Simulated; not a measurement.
# C3H6BNO: one molecule under many settings

How do the results and run time of C3H6BNO respond when the settings are drawn wide?

The runs use an electronic-structure code, Gaussian basis; the settings change from run to run.

### 1 The molecule

The geometry comes from an earlier relaxation with PBE0-D4 in a triple-zeta def2 set; it is a stationary point, not always the lowest conformer.

SMILES `NB(O)C1C=C1`, 12 atoms, charge 0, spin multiplicity 1.

Atoms are counted from 1 here; the program's logs count them from 0.

Bond lengths: N1–B2 1.411 Å, N1–H7 1.004 Å, N1–H8 1.005 Å, B2–O3 1.376 Å, B2–C4 1.562 Å, O3–H9 0.958 Å, C4–C5 1.518 Å, C4–C6 1.518 Å, C4–H10 1.096 Å, C5–C6 1.280 Å, C5–H11 1.076 Å, C6–H12 1.076 Å. Angles: B2–N1–H7 121.5°, B2–N1–H8 125.1°, H7–N1–H8 113.4°, N1–B2–O3 122.2°, N1–B2–C4 120.2°, O3–B2–C4 117.6°, B2–O3–H9 114.2°, B2–C4–C5 120.9°, B2–C4–C6 120.8°, B2–C4–H10 116.5°, C5–C4–C6 49.9°, C5–C4–H10 116.2°, C6–C4–H10 116.2°, C4–C5–C6 65.1°, C4–C5–H11 144.0°, C6–C5–H11 150.9°, C4–C6–C5 65.1°, C4–C6–H12 144.0° and more.

### 2 revPBE0/STO-3G

in.yaml reads:

```yaml
crystal:
  periodic: [false, false, false]
  atoms:
    - {symbol: N, position_ang: [-1.759773, 0.591453, 0.736387]}
    - {symbol: B, position_ang: [-0.389100, 0.458514, 0.427853]}
    - {symbol: O, position_ang: [0.566938, 1.294956, 0.957048]}
    - {symbol: C, position_ang: [0.091235, -0.665430, -0.544020]}
    - {symbol: C, position_ang: [1.336839, -0.481528, -1.392111]}
    - {symbol: C, position_ang: [1.472322, -1.279572, -0.400828]}
    - {symbol: H, position_ang: [-2.447966, -0.025453, 0.343769]}
    - {symbol: H, position_ang: [-2.149180, 1.285731, 1.349602]}
    - {symbol: H, position_ang: [0.219518, 1.965475, 1.547290]}
    - {symbol: H, position_ang: [-0.685704, -1.315875, -0.961242]}
    - {symbol: H, position_ang: [1.743840, 0.043221, -2.238462]}
    - {symbol: H, position_ang: [2.077931, -1.926792, 0.208813]}
basis:
  gaussian: {orbitals: STO-3G}
hamiltonian: {xc: {name: revPBE0}}
```

The run is started by

```
dft run in.yaml --threads 4 --pin off --events-out ev --progress --plain --max-ram 10444MiB
```

Log:

```text
Functional definition: revPBE0
  name "revPBE0"
  cite "Zhang & Yang, Phys. Rev. Lett. 80, 890 (1998) doi:10.1103/PhysRevLett.80.890"
  cite "Adamo & Barone, J. Chem. Phys. 110, 6158 (1999) doi:10.1063/1.478522"
  cite "Perdew, Burke & Ernzerhof, Phys. Rev. Lett. 77, 3865 (1996) doi:10.1103/PhysRevLett.77.3865"
  parameter a = 0.25
  parameter kappa = 1.245
  parameter beta = 0.06672455060314922
  exchange = (1 - a)*pbe_x(kappa = kappa, mu = beta*pi^2/3) + a*exact_x
  correlation = pbe_c(beta = beta)
499 factors; integrals over basis functions are off by at most 6.7e-5 eV
mean field evaluation 1: about -7322.9610 eV, gradient 1.8e1 eV
mean field evaluation 2: about -7323.3390 eV, gradient 1.6e1 eV
mean field evaluation 4: about -7324.0003 eV, gradient 7.6e-1 eV
mean field evaluation 8: about -7323.9308 eV, gradient 3.1e-2 eV
mean field -7323.93075469 eV, -269.1494908964 hartree, gradient 5.0e-5 eV, S^2 0.000000; 0 other end points of the search recorded, 0 dependent functions left out
reference -7323.93078036 eV, -269.1494918396 hartree; 22, 22 occupied and 14, 14 virtual orbitals, 499 factors
Total energy: -7323.93078036 eV, -269.1494918396 hartree
```

It took 0.4 s on 4 threads of Arm Neoverse V2, shared host.

### 3 PBE0/def2-TZVPP

This run has a grid of angular degree 11, D4 dispersion.

Changes to in.yaml since step 2:

```diff
@@ -16,3 +16,4 @@
 basis:
-  gaussian: {orbitals: STO-3G}
-hamiltonian: {xc: {name: revPBE0}}
+  gaussian: {orbitals: def2-TZVPP, final_grid: {core_spheres: 5, valence_spheres: 4, degree: 11}}
+hamiltonian: {xc: {name: PBE0}, dispersion: d4}
+output: {forces: true}
```

The command is unchanged.

Log:

```text
Functional definition: PBE0
  name "PBE0"
  cite "Adamo & Barone, J. Chem. Phys. 110, 6158 (1999) doi:10.1063/1.478522"
  cite "Perdew, Burke & Ernzerhof, Phys. Rev. Lett. 77, 3865 (1996) doi:10.1103/PhysRevLett.77.3865"
  parent pbe
  parameter a = 0.25
  parameter kappa = 0.804
  parameter beta = 0.06672455060314922
  exchange = (1 - a)*pbe_x(kappa = kappa, mu = beta*pi^2/3) + a*exact_x
  correlation = pbe_c(beta = beta)
1369 factors; their error is unknown
mean field evaluation 1: about -7402.9623 eV, gradient 8.3e1 eV
mean field evaluation 2: about -7394.2412 eV, gradient 1.0e2 eV
mean field evaluation 4: about -7416.4101 eV, gradient 5.9e0 eV
mean field evaluation 8: about -7416.4776 eV, gradient 1.2e-1 eV
mean field evaluation 16: about -7416.4883 eV, gradient 8.8e-4 eV
mean field -7416.48826871 eV, -272.5509167987 hartree, gradient 5.8e-5 eV, S^2 0.000000; 0 other end points of the search recorded, 0 dependent functions left out
the calculation of the forces begins
reference -7416.48829059 eV, -272.5509176029 hartree; 22, 22 occupied and 248, 248 virtual orbitals, 1369 factors
Total energy: -7416.68353295 eV, -272.5580926271 hartree
Atom 0 at    -1.759773     0.591453     0.736387 Å, force     0.093346    -0.032488    -0.044256 eV/Å
Atom 1 at    -0.389100     0.458514     0.427853 Å, force    -0.012770     0.053787     0.039326 eV/Å
Atom 2 at     0.566938     1.294956     0.957048 Å, force    -0.164498    -0.132451    -0.078974 eV/Å
Atom 3 at     0.091235    -0.665430    -0.544020 Å, force    -0.074828     0.085839     0.090106 eV/Å
Atom 4 at     1.336839    -0.481528    -1.392111 Å, force     0.023093    -0.037784    -0.051796 eV/Å
Atom 5 at     1.472322    -1.279572    -0.400828 Å, force     0.016841    -0.051175    -0.031070 eV/Å
Atom 6 at    -2.447966    -0.025453     0.343769 Å, force    -0.004563     0.042260     0.033000 eV/Å
Atom 7 at    -2.149180     1.285731     1.349602 Å, force    -0.029698    -0.028508    -0.015690 eV/Å
Atom 8 at     0.219518     1.965475     1.547290 Å, force     0.123283     0.065680     0.036696 eV/Å
Atom 9 at    -0.685704    -1.315875    -0.961242 Å, force     0.038959    -0.049263    -0.045933 eV/Å
Atom 10 at     1.743840     0.043221    -2.238462 Å, force    -0.008108     0.047245     0.026393 eV/Å
Atom 11 at     2.077931    -1.926792     0.208813 Å, force    -0.001057     0.036860     0.042198 eV/Å
Dipole moment:    -0.345487     0.127375     0.154791 e Å
```

Wall time 2.8 s (4 threads of Arm Neoverse V2, shared host); peak memory 0.75 GiB.

Largest force 0.225 eV/Å, dipole 1.92 D.

### 4 revPBE0/def2-TZVP

Options: multiplicity 3, restricted open-shell orbitals, high accuracy.

Changes to in.yaml since step 3:

```diff
@@ -16,4 +16,5 @@
 basis:
-  gaussian: {orbitals: def2-TZVPP, final_grid: {core_spheres: 5, valence_spheres: 4, degree: 11}}
-hamiltonian: {xc: {name: PBE0}, dispersion: d4}
-output: {forces: true}
+  gaussian: {orbitals: def2-TZVP}
+magnetization: {spin_polarized: false, initial_magnetization: 2}
+hamiltonian: {xc: {name: revPBE0}}
+accuracy: high
```

The command is unchanged.

Log:

```text
Functional definition: revPBE0
  name "revPBE0"
  cite "Zhang & Yang, Phys. Rev. Lett. 80, 890 (1998) doi:10.1103/PhysRevLett.80.890"
  cite "Adamo & Barone, J. Chem. Phys. 110, 6158 (1999) doi:10.1063/1.478522"
  cite "Perdew, Burke & Ernzerhof, Phys. Rev. Lett. 77, 3865 (1996) doi:10.1103/PhysRevLett.77.3865"
  parameter a = 0.25
  parameter kappa = 1.245
  parameter beta = 0.06672455060314922
  exchange = (1 - a)*pbe_x(kappa = kappa, mu = beta*pi^2/3) + a*exact_x
  correlation = pbe_c(beta = beta)
4042 factors; integrals over basis functions are off by at most 2.7e-8 eV
mean field evaluation 1: about -7404.7106 eV, gradient 8.0e1 eV
mean field evaluation 2: about -7404.7841 eV, gradient 8.0e1 eV
mean field evaluation 4: about -7404.9296 eV, gradient 5.2e1 eV
mean field evaluation 8: about -7417.6434 eV, gradient 1.6e0 eV
mean field evaluation 16: about -7417.6565 eV, gradient 4.8e-3 eV
mean field evaluation 32: about -7417.6565 eV, gradient 5.1e-8 eV
mean field -7417.65653168 eV, -272.5938496710 hartree, gradient 5.1e-8 eV, S^2 2.000000; 1 other end points of the search recorded, 0 dependent functions left out
reference -7417.65653568 eV, -272.5938498181 hartree; 23, 21 occupied and 199, 201 virtual orbitals, 4042 factors
Total energy: -7417.65653568 eV, -272.5938498181 hartree
```

Run time: 17 s. Hardware: 4 threads of Arm Neoverse V2, shared host; peak memory 1.6 GiB.

### 5 SPW92/6-31++G**

This run has unrestricted orbitals, relativity set to scalar, high accuracy.

Changes to in.yaml since step 4:

```diff
@@ -16,5 +16,6 @@
 basis:
-  gaussian: {orbitals: def2-TZVP}
-magnetization: {spin_polarized: false, initial_magnetization: 2}
-hamiltonian: {xc: {name: revPBE0}}
+  gaussian: {orbitals: "6-31++G**"}
+magnetization: {spin_polarized: true, initial_magnetization: 0}
+hamiltonian: {xc: {name: SPW92}, pseudopotentials: {relativity: scalar}}
 accuracy: high
+output: {forces: true}
```

Launched as before.

Log:

```text
Functional definition: SPW92
  name "SPW92"
  cite "Dirac, Proc. Camb. Phil. Soc. 26, 376 (1930) doi:10.1017/S0305004100016108"
  cite "Slater, Phys. Rev. 81, 385 (1951) doi:10.1103/PhysRev.81.385"
  cite "Perdew & Wang, Phys. Rev. B 45, 13244 (1992) doi:10.1103/PhysRevB.45.13244"
  exchange = slater_x
  correlation = pw_c
3222 factors; integrals over basis functions are off by at most 3.5e-9 eV
mean field evaluation 1: about -7338.4408 eV, gradient 7.3e1 eV
mean field evaluation 2: about -7261.9094 eV, gradient 1.4e2 eV
mean field evaluation 4: about -7360.9028 eV, gradient 1.5e1 eV
mean field evaluation 8: about -7361.8723 eV, gradient 4.7e-1 eV
mean field evaluation 16: about -7361.8733 eV, gradient 3.8e-5 eV
mean field -7361.87333399 eV, -270.5438549672 hartree, gradient 2.0e-8 eV, S^2 0.000000; 0 other end points of the search recorded, 0 dependent functions left out
the calculation of the forces begins
reference -7361.87334153 eV, -270.5438552443 hartree; 22, 22 occupied and 128, 128 virtual orbitals, 3222 factors
Total energy: -7361.87334153 eV, -270.5438552443 hartree
Relativity: scalar
Atom 0 at    -1.759773     0.591453     0.736387 Å, force     0.627225    -0.009715    -0.100177 eV/Å
Atom 1 at    -0.389100     0.458514     0.427853 Å, force     0.099966    -0.129544    -0.124242 eV/Å
Atom 2 at     0.566938     1.294956     0.957048 Å, force     0.294141    -0.591964    -0.515801 eV/Å
Atom 3 at     0.091235    -0.665430    -0.544020 Å, force     0.080333     0.346635     0.271282 eV/Å
Atom 4 at     1.336839    -0.481528    -1.392111 Å, force    -0.190208     0.423588    -0.442332 eV/Å
Atom 5 at     1.472322    -1.279572    -0.400828 Å, force    -0.057923    -0.358307     0.527289 eV/Å
Atom 6 at    -2.447966    -0.025453     0.343769 Å, force    -0.448512    -0.434951    -0.282382 eV/Å
Atom 7 at    -2.149180     1.285731     1.349602 Å, force    -0.266410     0.465857     0.412321 eV/Å
Atom 8 at     0.219518     1.965475     1.547290 Å, force    -0.260907     0.587827     0.510844 eV/Å
Atom 9 at    -0.685704    -1.315875    -0.961242 Å, force    -0.336079    -0.251594    -0.155318 eV/Å
Atom 10 at     1.743840     0.043221    -2.238462 Å, force     0.182199     0.251213    -0.392311 eV/Å
Atom 11 at     2.077931    -1.926792     0.208813 Å, force     0.276176    -0.299046     0.290827 eV/Å
Dipole moment:    -0.365853     0.135921     0.164759 e Å
```

Run time: 5.5 s. Hardware: 4 threads of Arm Neoverse V2, shared host; peak memory 0.66 GiB.

Largest force 0.838 eV/Å, dipole 2.03 D, ⟨S²⟩ 0.000.

### 6 r2SCANh/6-31++G**

This run has density fitting with cc-pVTZ-jkfit.

Changes to in.yaml since step 5:

```diff
@@ -16,6 +16,4 @@
 basis:
-  gaussian: {orbitals: "6-31++G**"}
-magnetization: {spin_polarized: true, initial_magnetization: 0}
-hamiltonian: {xc: {name: SPW92}, pseudopotentials: {relativity: scalar}}
-accuracy: high
+  gaussian: {orbitals: "6-31++G**", fitting: {mean_field: cc-pVTZ-jkfit}}
+hamiltonian: {xc: {name: r2SCANh}}
 output: {forces: true}
```

Launched as before.

Log:

```text
Functional definition: r2SCANh
  name "r2SCANh"
  cite "Bursch, Neugebauer, Ehlert & Grimme, J. Chem. Phys. 156, 134105 (2022) doi:10.1063/5.0086040"
  cite "Furness, Kaplan, Ning, Perdew & Sun, J. Phys. Chem. Lett. 11, 8208 (2020) doi:10.1021/acs.jpclett.0c02405"
  cite "Furness, Kaplan, Ning, Perdew & Sun, J. Phys. Chem. Lett. 11, 9248 (2020) doi:10.1021/acs.jpclett.0c03077"
  parent r2scan
  parameter a = 0.1
  parameter k0 = 0.174
  parameter k1 = 0.065
  parameter a1 = 4.9479
  exchange = (1 - a)*r2scan_x(k0 = k0, k1 = k1, a1 = a1) + a*exact_x
  correlation = r2scan_c
654 factors; integrals over basis functions are off by at most 1.5e-1 eV
mean field evaluation 1: about -7401.4180 eV, gradient 8.8e1 eV
mean field evaluation 2: about -7386.5130 eV, gradient 1.2e2 eV
mean field evaluation 4: about -7417.8919 eV, gradient 7.2e0 eV
mean field evaluation 8: about -7418.0004 eV, gradient 1.5e-1 eV
mean field evaluation 16: about -7418.0004 eV, gradient 2.3e-5 eV
mean field -7418.00043108 eV, -272.6064877411 hartree, gradient 2.2e-5 eV, S^2 0.000000; 0 other end points of the search recorded, 0 dependent functions left out
the calculation of the forces begins
reference -7418.00046473 eV, -272.6064889776 hartree; 22, 22 occupied and 128, 128 virtual orbitals, 654 factors
Total energy: -7418.00046473 eV, -272.6064889776 hartree
Atom 0 at    -1.759773     0.591453     0.736387 Å, force    -0.132417     0.037664     0.049714 eV/Å
Atom 1 at    -0.389100     0.458514     0.427853 Å, force     0.081169    -0.078377    -0.080773 eV/Å
Atom 2 at     0.566938     1.294956     0.957048 Å, force     0.143671     0.049648     0.021740 eV/Å
Atom 3 at     0.091235    -0.665430    -0.544020 Å, force    -0.229209     0.027268     0.056194 eV/Å
Atom 4 at     1.336839    -0.481528    -1.392111 Å, force     0.099733     0.346299    -0.504725 eV/Å
Atom 5 at     1.472322    -1.279572    -0.400828 Å, force     0.225260    -0.397583     0.417859 eV/Å
Atom 6 at    -2.447966    -0.025453     0.343769 Å, force    -0.064411    -0.039678    -0.022433 eV/Å
Atom 7 at    -2.149180     1.285731     1.349602 Å, force    -0.059674     0.045822     0.045653 eV/Å
Atom 8 at     0.219518     1.965475     1.547290 Å, force    -0.015744     0.057932     0.048744 eV/Å
Atom 9 at    -0.685704    -1.315875    -0.961242 Å, force    -0.069618    -0.052321    -0.031331 eV/Å
Atom 10 at     1.743840     0.043221    -2.238462 Å, force     0.005045     0.032272    -0.038080 eV/Å
Atom 11 at     2.077931    -1.926792     0.208813 Å, force     0.016196    -0.028947     0.037438 eV/Å
Dipole moment:    -0.354973     0.132616     0.160522 e Å
```

Wall time 2.5 s (4 threads of Arm Neoverse V2, shared host).

Largest force 0.620 eV/Å, dipole 1.98 D.

### 7 LC-wPBE/def2-mTZVPP

Set apart from the defaults: charge +1, multiplicity 2.

Changes to in.yaml since step 6:

```diff
@@ -16,4 +16,6 @@
 basis:
-  gaussian: {orbitals: "6-31++G**", fitting: {mean_field: cc-pVTZ-jkfit}}
-hamiltonian: {xc: {name: r2SCANh}}
+  gaussian: {orbitals: def2-mTZVPP}
+total_charge: 1
+magnetization: {spin_polarized: true, initial_magnetization: 1}
+hamiltonian: {xc: {name: LC-wPBE}}
 output: {forces: true}
```

Same command.

Log:

```text
Functional definition: LC-wPBE
  name "LC-wPBE"
  cite "Vydrov & Scuseria, J. Chem. Phys. 125, 234109 (2006) doi:10.1063/1.2409292"
  cite "Heyd & Scuseria, J. Chem. Phys. 120, 7274 (2004) doi:10.1063/1.1668634"
  cite "Ernzerhof & Perdew, J. Chem. Phys. 109, 3313 (1998) doi:10.1063/1.476928"
  cite "Perdew, Burke & Ernzerhof, Phys. Rev. Lett. 77, 3865 (1996) doi:10.1103/PhysRevLett.77.3865"
  parent pbe
  parameter omega = 0.4/bohr
  exchange = pbe_x_sr(omega) + exact_x_lr(omega)
  correlation = pbe_c
1379 factors; their error is unknown
481 factors; integrals over basis functions are off by at most 2.3e-5 eV
mean field evaluation 1: about -7398.9651 eV, gradient 5.8e1 eV
mean field evaluation 2: about -7401.9619 eV, gradient 5.2e1 eV
mean field evaluation 4: about -7410.8029 eV, gradient 2.2e0 eV
mean field evaluation 8: about -7410.8325 eV, gradient 1.1e-1 eV
mean field evaluation 16: about -7410.8021 eV, gradient 2.8e-3 eV
mean field evaluation 32: about -7410.6720 eV, gradient 1.8e0 eV
mean field -7410.80214034 eV, -272.3419554354 hartree, gradient 4.2e-6 eV, S^2 0.753979; 2 other end points of the search recorded, 0 dependent functions left out
the calculation of the forces begins
reference -7410.80214035 eV, -272.3419554356 hartree; 22, 21 occupied and 132, 133 virtual orbitals, 1379 factors
Total energy: -7410.80214035 eV, -272.3419554356 hartree
Atom 0 at    -1.759773     0.591453     0.736387 Å, force     0.977537    -0.734566    -0.732231 eV/Å
Atom 1 at    -0.389100     0.458514     0.427853 Å, force    -1.249111     2.362384     2.073111 eV/Å
Atom 2 at     0.566938     1.294956     0.957048 Å, force    -0.101367    -0.993205    -0.776871 eV/Å
Atom 3 at     0.091235    -0.665430    -0.544020 Å, force     4.616843    -1.800067    -2.077004 eV/Å
Atom 4 at     1.336839    -0.481528    -1.392111 Å, force    -2.398726     2.632927    -1.922590 eV/Å
Atom 5 at     1.472322    -1.279572    -0.400828 Å, force    -1.684368    -1.587456     3.319995 eV/Å
Atom 6 at    -2.447966    -0.025453     0.343769 Å, force    -0.234394    -0.007175     0.028779 eV/Å
Atom 7 at    -2.149180     1.285731     1.349602 Å, force     0.052628     0.114975     0.084691 eV/Å
Atom 8 at     0.219518     1.965475     1.547290 Å, force     0.023905     0.171016     0.132486 eV/Å
Atom 9 at    -0.685704    -1.315875    -0.961242 Å, force    -0.329755    -0.009376     0.035382 eV/Å
Atom 10 at     1.743840     0.043221    -2.238462 Å, force     0.146116     0.022683    -0.204764 eV/Å
Atom 11 at     2.077931    -1.926792     0.208813 Å, force     0.180691    -0.172139     0.039017 eV/Å
Dipole moment:     0.160678    -0.497361    -0.417350 e Å
```

Wall time 7.5 s (4 threads of Arm Neoverse V2, shared host).

Largest force 5.373 eV/Å, ⟨S²⟩ 0.754.

### 8 PBE0-DH/6-31G

Options: the search for lower states set to full.

Changes to in.yaml since step 7:

```diff
@@ -16,6 +16,5 @@
 basis:
-  gaussian: {orbitals: def2-mTZVPP}
-total_charge: 1
-magnetization: {spin_polarized: true, initial_magnetization: 1}
-hamiltonian: {xc: {name: LC-wPBE}}
+  gaussian: {orbitals: 6-31G}
+hamiltonian: {xc: {name: PBE0-DH}}
+scf: {lower_state_search: full}
 output: {forces: true}
```

Launched as before.

Log:

```text
Functional definition: PBE0-DH
  name "PBE0-DH"
  cite "Brémond & Adamo, J. Chem. Phys. 135, 024106 (2011) doi:10.1063/1.3604569"
  cite "Perdew, Burke & Ernzerhof, Phys. Rev. Lett. 77, 3865 (1996) doi:10.1103/PhysRevLett.77.3865"
  parameter a = 1/2
  parameter c = 1/8
  exchange = (1 - a)*pbe_x + a*exact_x
  correlation = (1 - c)*pbe_c + c*(mp2_os + mp2_ss)
906 factors; integrals over basis functions are off by at most 2.0e-4 eV
mean field evaluation 1: about -7400.8967 eV, gradient 5.3e1 eV
mean field evaluation 2: about -7400.8891 eV, gradient 5.3e1 eV
mean field evaluation 4: about -7406.6682 eV, gradient 4.0e0 eV
mean field evaluation 8: about -7406.7010 eV, gradient 3.9e-1 eV
mean field evaluation 16: about -7406.7014 eV, gradient 1.8e-5 eV
mean field -7406.70137339 eV, -272.1912550294 hartree, gradient 2.6e-6 eV, S^2 0.000000; 0 other end points of the search recorded, 0 dependent functions left out
6 core orbitals not correlated: weight in the atoms' cores, before any rotation towards them, 1.000 or more for the frozen orbitals, at most 0.000 for the correlated occupied ones
reference -7406.70138638 eV, -272.1912555068 hartree; 16, 16 occupied and 44, 44 virtual orbitals, 906 factors
second order -18.74138107 eV of doubles, -0.00000000 eV of singles
the calculation of the forces begins
Total energy: -7409.04405901 eV, -272.2773471382 hartree
Atom 0 at    -1.759773     0.591453     0.736387 Å, force    -0.254559     0.075945     0.098516 eV/Å
Atom 1 at    -0.389100     0.458514     0.427853 Å, force    -0.305622    -0.904352    -0.687433 eV/Å
Atom 2 at     0.566938     1.294956     0.957048 Å, force     0.282143     0.275893     0.182823 eV/Å
Atom 3 at     0.091235    -0.665430    -0.544020 Å, force    -0.896357     0.163639     0.258749 eV/Å
Atom 4 at     1.336839    -0.481528    -1.392111 Å, force     0.368600     0.826245    -1.262518 eV/Å
Atom 5 at     1.472322    -1.279572    -0.400828 Å, force     0.676056    -0.987653     0.989094 eV/Å
Atom 6 at    -2.447966    -0.025453     0.343769 Å, force     0.080655    -0.019395    -0.027504 eV/Å
Atom 7 at    -2.149180     1.285731     1.349602 Å, force     0.016444     0.015206     0.009933 eV/Å
Atom 8 at     0.219518     1.965475     1.547290 Å, force     0.189925     0.429248     0.316164 eV/Å
Atom 9 at    -0.685704    -1.315875    -0.961242 Å, force     0.017780     0.087388     0.068372 eV/Å
Atom 10 at     1.743840     0.043221    -2.238462 Å, force    -0.067103    -0.104670     0.180988 eV/Å
Atom 11 at     2.077931    -1.926792     0.208813 Å, force    -0.107962     0.142504    -0.127183 eV/Å
Dipole moment:    -0.444338     0.155196     0.191891 e Å
```

Wall time 1.9 s (4 threads of Arm Neoverse V2, shared host).

Largest force 1.553 eV/Å, dipole 2.44 D.

[end of part 1 of 2]
